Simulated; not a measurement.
# SrTiO3: stress in a strained cell, part 2 of 2

Aim: deform SrTiO3 (equal xx and yy strain of -2 %) and compute stress, forces and field gradients with LAPW, PAW and all-electron datasets made for the crystal.

DFT PBEsol; a database cell (COD). «Crystal datasets» are all-electron PAW datasets made for this crystal.

## (5) All-electron PAW on datasets made for the crystal

input.yaml reads:

```yaml
crystal:
  lattice:
    - [3.8269, 0.0, 0.0]
    - [0.0, 3.8269, 0.0]
    - [0.0, 0.0, 3.905]
  atoms:
    - { symbol: Sr, position: [0.0, 0.0, 0.0] }
    - { symbol: Ti, position: [0.5, 0.5, 0.5] }
    - { symbol: O, position: [0.0, 0.5, 0.5] }
    - { symbol: O, position: [0.5, 0.0, 0.5] }
    - { symbol: O, position: [0.5, 0.5, 0.0] }
kpoints:
  mp_grid: { grid: [7, 7, 7] }
scf:
  occupations: { method: fermi_dirac, width: 0.05 }
hamiltonian:
  xc: pbesol
  pseudopotentials: { kind: all_electron, datasets: crystal }
output:
  forces: true
  stress: true
  eigenvalues: true
  efg: { contact_densities: true }
```

Command:

```bash
dft run input.yaml --threads 2 --pin off --max-ram 8192MiB --backend cpu --events-out ev --progress --plain --runs-dir out
```

Output:

```text
hamiltonian.pseudopotentials.datasets: crystal makes datasets for this crystal and solves the spheres of its atoms anew in each pass: cutoff 560.0 eV, the density's 2240.0 eV; for an error of 0.50 meV an atom under PBE, 2.5 meV for the cell; an energy difference from a run of another recipe may be off by several times the error for the cell, under r2SCAN by more, where some 0.1 meV an atom stays at smaller errors; O in spheres of 0.884 Å, 6 of its electrons in bands; Ti in spheres of 1.027 Å, 12 of its electrons in bands; Sr in spheres of 1.376 Å, 10 of its electrons in bands
Sr: output.efg is read without spin–orbit coupling, which moves field gradients at and beside such atoms by some per cent and up to a factor of two; PAW files take it under magnetization.noncollinear and magnetization.spin_orbit
Engine: dft
Pseudopotentials: kind: all_electron
Pseudopotential: Sr, paw, valence charge 10, recommended cutoff 560 eV (normal), Koelling and Harmon's equation, gaussian nucleus
Pseudopotential: Ti, paw, valence charge 12, recommended cutoff 560 eV (normal), Koelling and Harmon's equation, gaussian nucleus
Pseudopotential: O, paw, valence charge 6, recommended cutoff 560 eV (normal), Koelling and Harmon's equation, gaussian nucleus
Functional definition: PBEsol
  exchange = pbesol_x
  correlation = pbesol_c
Crystal: 5 atoms, lattice volume = 57.189 Å³
Basis set: ecut = 560 eV, 1743 PW (Γ), exchange–correlation on 60×60×64 points (8 copies of the dense FFT grid, shifted against one another)
Bands: 25, of which v1, the nominal top of the filled ones, is band 20 counted from 1 (19 counted from 0)
Symmetry: 16 space group operations
Space group: P4/mmm (ITA 123), of the structure as read, at distance tolerance 3.9e-5 Å
k-points: 40 of 343
Non-local potential: Sr, projectors of the file, l = 0: 2, l = 1: 2, l = 2: 2
Non-local potential: Ti, projectors of the file, l = 0: 2, l = 1: 2, l = 2: 2
Non-local potential: O, projectors of the file, l = 0: 1, l = 1: 2
PAW form: soft (Blöchl's): semilocal exchange-correlation on the pseudo side does not see the compensation charge
PAW one-centre angular grid: Sr, 110 points (default); XC on its mesh's 1893 points in the sphere
PAW one-centre angular grid: Ti, 590 points (default); XC on its mesh's 1855 points in the sphere
PAW one-centre angular grid: O, 110 points (default); XC on its mesh's 1903 points in the sphere
Initial density: superposition of atomic densities (neutral atoms: chi_scale 0, normalization atom)
Initial wavefunctions: pseudopotential atomic-orbital guess
Functional: x = pbesol(κ = 0.804, μ = 0.12345679012345678), c = pbesol(β = 0.046)
iter 1 solved again at ethr=5.62e-2 eV; its pass at ethr=1.00e-1 eV (dr2=2.25e1 eV) is discarded
SCF iter   1: F=—  HF=-115814.136803 eV  |F-HF|=—  |Δ(HF+E_count)|=         —  Δρ=1.97e-1  dr2=2.23e1  ethr=5.62e-2  ⟨swp⟩=2.0  Hψ=4959  notcnv=0
preconditioner: auto → Resta (q_TF=auto, 2.570 Å⁻¹)  ε∞=3.4  [insulator: Δε(μ)=5.830 eV  Ē_g=19.439 eV  σ=0.050 eV  W_gap=1.00  n_scr=18 (ndim 8)  ℏωp=30.3 eV  f_vac=0.000  D(μ)=0.00/eV (n_scr^D=0)  ε∞_Penn≈3.4]
SCF iter   2: F=—  HF=-115809.125975 eV  |F-HF|=—  |Δ(HF+E_count)|=    5.01e0  Δρ=8.61e-2  dr2=2.55e0  ethr=5.57e-2  ⟨swp⟩=4.8  Hψ=2716  notcnv=0  defer=9
SCF iter   3: F=—  HF=-115808.721402 eV  |F-HF|=—  |Δ(HF+E_count)|=   4.05e-1  Δρ=2.86e-2  dr2=4.05e-1  ethr=6.37e-3  ⟨swp⟩=3.2  Hψ=2342  notcnv=0  defer=6
SCF iter   4: F=—  HF=-115808.686381 eV  |F-HF|=—  |Δ(HF+E_count)|=   3.50e-2  Δρ=2.23e-2  dr2=3.08e-1  ethr=1.01e-3  ⟨swp⟩=3.6  Hψ=2524  notcnv=0  defer=9
SCF iter   5: F=—  HF=-115808.637720 eV  |F-HF|=—  |Δ(HF+E_count)|=   4.87e-2  Δρ=7.92e-3  dr2=4.26e-2  ethr=7.69e-4  ⟨swp⟩=3.8  Hψ=2543  notcnv=0  defer=21
SCF iter   6: F=—  HF=-115808.632780 eV  |F-HF|=—  |Δ(HF+E_count)|=   4.94e-3  Δρ=4.23e-3  dr2=1.12e-2  ethr=1.06e-4  ⟨swp⟩=5.0  Hψ=2671  notcnv=0  defer=28
SCF iter   7: F=—  HF=-115808.632535 eV  |F-HF|=—  |Δ(HF+E_count)|=   2.45e-4  Δρ=2.25e-3  dr2=3.26e-3  ethr=2.79e-5  ⟨swp⟩=2.6  Hψ=1930  notcnv=0  defer=17
SCF iter   8: F=—  HF=-115808.632036 eV  |F-HF|=—  |Δ(HF+E_count)|=   4.99e-4  Δρ=1.11e-3  dr2=6.46e-4  ethr=8.16e-6  ⟨swp⟩=3.4  Hψ=2440  notcnv=0  defer=11
SCF iter   9: F=—  HF=-115808.631923 eV  |F-HF|=—  |Δ(HF+E_count)|=   1.13e-4  Δρ=4.10e-4  dr2=1.18e-4  ethr=1.62e-6  ⟨swp⟩=3.2  Hψ=1959  notcnv=0  defer=4
SCF iter  10: F=—  HF=-115808.631903 eV  |F-HF|=—  |Δ(HF+E_count)|=   2.04e-5  Δρ=1.91e-4  dr2=2.69e-5  ethr=2.95e-7  ⟨swp⟩=2.3  Hψ=1820  notcnv=0  defer=3
iter 11 solved again at ethr=8.90e-11 eV; its pass at ethr=6.74e-8 eV (dr2=3.56e-8 eV) is discarded
SCF iter  11: F=-115808.631950 eV  HF=-115808.631950 eV  |F-HF|=7.42e-10  |Δ(HF+E_count)|=   4.73e-5  Δρ=9.41e-6  dr2=2.53e-8  ethr=8.90e-11  ⟨swp⟩=4.0  Hψ=4648  notcnv=0
eigensolver tolerance schedule: the retry pair's looser diagonalisation over-reported the residual by 0.41 of it (diagonalisation noise at 0.41 of the residual, at the tolerance the schedule requests for it); recorded, not acted on — ethr = c·dr2/N_el stays at c = 1.0e-1
SCF 1 converged in 11 iterations: F = -115808.631950 eV  dr2 = 2.53e-8
  Residual-converged pass: ⟨swp⟩=2.6  Hψ=1706  notcnv=0  max |occ|·‖R‖ = 6.6e-6 eV (tolerance 6.7e-6 eV)  dr2=2.52e-8  dr2_onsite=1.58e-8  max |Δocc| = 9.6e-13
SCF converged after 11 iterations
Free energy (F): -115808.631950 eV
Harris-Foulkes:  -115808.631950 eV  (|F-HF|=7.42e-10)
Internal energy: -115808.631950 eV  (E = F + TS)
E sigma→0 (E₀):  -115808.631950 eV
Past the cutoff: the bands carry plane waves up to 1.75 times it, of which those up to 1.5 times it add -0.000181 eV an atom, each by itself; the spheres take 0.000063 eV an atom off the energy for waves past 1.75 times it
By the cutoff:   a pressure is off by up to 0.005 GPa (1.2 times the spheres' own share and the shells' term, over an atom's volume, and 0.004 GPa: a bound that held against runs at twice the plane waves)
Past the cutoffs: a stress includes 0.0012 GPa for waves and charges beyond them, in addition to the slope of what the spheres take
In the spheres:  the bands' charges fall short by 5.1e-7 e at most (sound up to 1e-3)
Fermi energy:    12.403171 eV
--- Per-component energies (eV) ---
  The terms above E_closure are by the made datasets' own strengths, without shells solved beside the bands.
--- Forces (eV/Å), atoms counted from 1 ---
  atom   1  Sr    -0.00000000     0.00000000     0.00000000
  atom   2  Ti     0.00000000    -0.00000000     0.00000000
  atom   3  O      0.00000000     0.00000000     0.00000000
  atom   4  O      0.00000000     0.00000000     0.00000000
  atom   5  O      0.00000000    -0.00000000     0.00000000
  max |Σ_I F_I| component: 9.07e-29 eV/Å
--- Stress (GPa, compression-positive) ---
        7.837517       0.000000       0.000000
        0.000000       7.837517       0.000000
        0.000000       0.000000       2.321383
  P = ⅓ Tr σ = 5.9988 GPa (59.988 kbar)
--- PAW observables at the nuclei: V_zz in 10²¹ V/m², potentials from the cell's mean, atoms counted from 1 ---
  atom   1  Sr V_zz =    +0.323051   η = 0.0000   by run symmetry: allowed
            electrostatic potential = -5511.438175 V   contact ρ = 400445.475690 e/Å³
  atom   2  Ti V_zz =    +2.124715   η = 0.0000   by run symmetry: allowed
            electrostatic potential = -2528.279664 V   contact ρ = 56693.691240 e/Å³
  atom   3  O  V_zz =    -0.503133   η = 0.2651   by run symmetry: allowed
            electrostatic potential = -625.994455 V   contact ρ = 2144.008662 e/Å³
  atom   4  O  V_zz =    -0.503133   η = 0.2651   by run symmetry: allowed
            electrostatic potential = -625.994455 V   contact ρ = 2144.008663 e/Å³
  atom   5  O  V_zz =    +1.198532   η = 0.0000   by run symmetry: allowed
            electrostatic potential = -626.008307 V   contact ρ = 2143.885895 e/Å³
--- Band table (eV; the first three rows and the last of 40) ---
  k-point 0: bands = ["-44.5030", "-21.0035", "-20.9258", "-20.9258", "-20.8996", "-6.0466", "-5.0532", "-4.9593", "-3.0650", "-3.0322", "-3.0322", "8.5101", "8.6247", "8.6247", "10.1483", "10.2217", "10.2217", "11.1169", "11.1436", "11.1436", "13.3431", "13.3431"]
  k-point 1: bands = ["-44.5027", "-21.0307", "-20.9252", "-20.9252", "-20.8815", "-6.0770", "-5.0455", "-4.9419", "-3.0228", "-3.0228", "-2.9196", "8.2655", "8.6018", "8.6018", "9.9675", "9.9683", "9.9683", "10.4949", "11.0218", "11.0218", "13.4111", "13.7995"]
  k-point 2: bands = ["-44.5020", "-21.0786", "-20.9239", "-20.9239", "-20.8540", "-6.1973", "-5.0282", "-4.7934", "-3.0015", "-3.0015", "-2.6372", "7.6936", "8.5526", "8.5526", "9.4843", "9.4866", "9.4866", "9.6069", "10.8622", "10.8622", "13.4843", "14.6484"]
  k-point 39: bands = ["-44.4974", "-21.0122", "-21.0109", "-20.9652", "-20.9265", "-4.7744", "-4.6212", "-4.6073", "-3.3174", "-3.2891", "-3.1687", "6.8221", "7.1238", "7.3192", "7.4457", "7.6165", "7.6773", "11.2684", "11.3071", "11.3916", "16.0606", "16.0742"]
```

Wall time 14 s (2 threads of Arm Neoverse V1, shared host); peak memory 0.79 GiB.

In short: pressure 6.00 GPa; gap on the k mesh 1.95 eV (an odd mesh misses the zone boundary); Vzz Sr1 0.32 (η = 0.00), Ti2 2.12 (η = 0.00), O3 -0.50 (η = 0.27), O5 1.20 (η = 0.00) (10²¹ V/m²).

## (6) Side by side

Stress (GPa, compression positive):

| method | xx | yy | zz | yz | xz | xy |
| --- | --- | --- | --- | --- | --- | --- |
| LAPW | 7.84 | 7.84 | 2.32 | 0.00 | 0.00 | 0.00 |
| PAW | 7.87 | 7.87 | 2.34 | 0.00 | 0.00 | 0.00 |
| crystal datasets | 7.84 | 7.84 | 2.32 | 0.00 | 0.00 | 0.00 |

| method | pressure (GPa) | gap on the k mesh (eV) | Vzz Sr1 (10²¹ V/m²) | Vzz Ti2 (10²¹ V/m²) | Vzz O3 (10²¹ V/m²) | SCF cycles, all passes |
| --- | --- | --- | --- | --- | --- | --- |
| LAPW | 6.00 | 1.95 | – | – | – | 12 |
| PAW | 6.02 | 1.96 | 0.33 | 2.13 | -0.54 | 6 |
| crystal datasets | 6.00 | 1.95 | 0.32 | 2.12 | -0.50 | 11 |

## (7) Results

This closing draws on all 2 parts.

| quantity | value |
| --- | --- |
| pressure | LAPW 6.00, PAW 6.02, crystal datasets 6.00 GPa |
| largest shear or deviatoric stress (LAPW) | 3.68 GPa |

The largest part of the stress beyond the pressure is 3.68 GPa in size, in the zz component; the atoms are carried along and not relaxed. No run of the undeformed cell stands beside it, so the pressure holds what the given cell had before the change. PAW: stress within 0.03 GPa of LAPW. Crystal datasets: stress within 0.01 GPa of LAPW.
